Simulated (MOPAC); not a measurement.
## CdTe: one setting at a time in MOPAC

Simulated with MOPAC 23.2.5. This is a test of settings. The cell began as a database structure and was relaxed with r2SCAN in plane waves (unnamed code). All runs are without spin polarisation.

Around Cd lie 4 Te at 2.84 Å; around Te lie 4 Cd at 2.84 Å.

The base run uses PM7 on a cluster of 32 atoms.

```
PM7 1SCF GRADIENTS AUX(PRECISION=6) THREADS=1
crystal as a cluster of 2x1x2 conventional cells

Cd 2.317384 1 -2.675904 1 -15.190406 1
Cd 2.317384 1 -5.349186 1 -3.796087 1
Te 2.317384 1 -5.351009 1 -0.951546 1
Te 2.317384 1 -2.674080 1 -4.749652 1
Cd 2.317384 1 -2.675904 1 -7.594193 1
Cd 2.317384 1 -5.349186 1 -11.392300 1
Te 2.317384 1 -5.351009 1 -8.547759 1
Te 2.317384 1 -2.674080 1 -12.345865 1
Cd 4.634768 1 -6.688448 1 -15.190406 1
Cd 4.634768 1 -1.336641 1 -3.796087 1
Te 4.634768 1 -1.338465 1 -0.951546 1
Te 4.634768 1 -6.686625 1 -4.749652 1
Cd 4.634768 1 -6.688448 1 -7.594193 1
Cd 4.634768 1 -1.336641 1 -11.392300 1
Te 4.634768 1 -1.338465 1 -8.547759 1
Te 4.634768 1 -6.686625 1 -12.345865 1
Cd 6.952152 1 -2.675904 1 -15.190406 1
Cd 6.952152 1 -5.349186 1 -3.796087 1
Te 6.952152 1 -5.351009 1 -0.951546 1
Te 6.952152 1 -2.674080 1 -4.749652 1
Cd 6.952152 1 -2.675904 1 -7.594193 1
Cd 6.952152 1 -5.349186 1 -11.392300 1
Te 6.952152 1 -5.351009 1 -8.547759 1
Te 6.952152 1 -2.674080 1 -12.345865 1
Cd 0.000000 1 -6.688448 1 -15.190406 1
Cd 0.000000 1 -1.336641 1 -3.796087 1
Te 0.000000 1 -1.338465 1 -0.951546 1
Te 0.000000 1 -6.686625 1 -4.749652 1
Cd 0.000000 1 -6.688448 1 -7.594193 1
Cd 0.000000 1 -1.336641 1 -11.392300 1
Te 0.000000 1 -1.338465 1 -8.547759 1
Te 0.000000 1 -6.686625 1 -12.345865 1
Tv 9.269537 1 0.000000 1 0.000000 1
Tv 0.000000 1 -8.025089 1 0.000000 1
Tv 0.000000 1 0.000000 1 -15.192425 1
```

Command: `mopac run.mop`. It took 0.7 s on 1 thread of Arm Neoverse V1, on a shared host, peak memory 0.015 GiB.

It converged with a gap of 5.74 eV. MOPAC's gap is a Hartree-Fock orbital gap, usually far wider than a measured one, and its energy is the heat of formation.

Each further run moved one setting: CUTOFP (reach of the lattice sums in Å); method (Hamiltonian); cluster (size of the cluster in conventional cells). Changes are from the base run, which isn't itself converged in every setting; energies of another Hamiltonian, functional, basis or charge aren't compared.

```csv
setting,how it ended,gap change (eV),energy change (meV/atom),time (s)
CUTOFP = 40,refused,–,–,0.04
method = PM6-D3H4,converged,2.31,–,0.7
method = MNDOD,refused,–,–,0.05
CUTOFP = 10,converged,-0.05,3.7,0.28
method = PM8 (poor on purpose),refused,–,–,0.04
cluster = 1x1x1 (poor on purpose),refused,–,–,0.05
cluster = 3x2x3,converged,-0.19,-61.7,7.8
```

With method = MNDOD nothing was computed: the Hamiltonian has no parameters for an element here. With method = PM8 nothing was computed: the Hamiltonian has no parameters for an element here. With cluster = 1x1x1 nothing was computed: the program refuses so small a cluster.

The end of the log, shortened, for CUTOFP = 40:

```
    NO.       ATOM           X           Y           Z
 General Reference for PM7:
 "Optimization of Parameters for Semiempirical Methods VI: More Modifications to the
           Empirical Formula: Cd16 Te16  =    32 atoms
          Excessive size of lattice vector summation
          To avoid this problem, pack atoms more tightly in the central unit cell (try MAKPOL)
          To over-ride this safety check, add keyword 'GEO-OK'
 *     Error and normal termination messages reported in this calculation     *
 * Excessive size of lattice vector summation                                 *
 * JOB ENDED NORMALLY                                                         *
 TOTAL JOB TIME:             0.00 SECONDS
 == MOPAC DONE ==
```

No spin-orbit coupling is included; it can move band edges with weight on the heavy atoms by tenths of an eV.
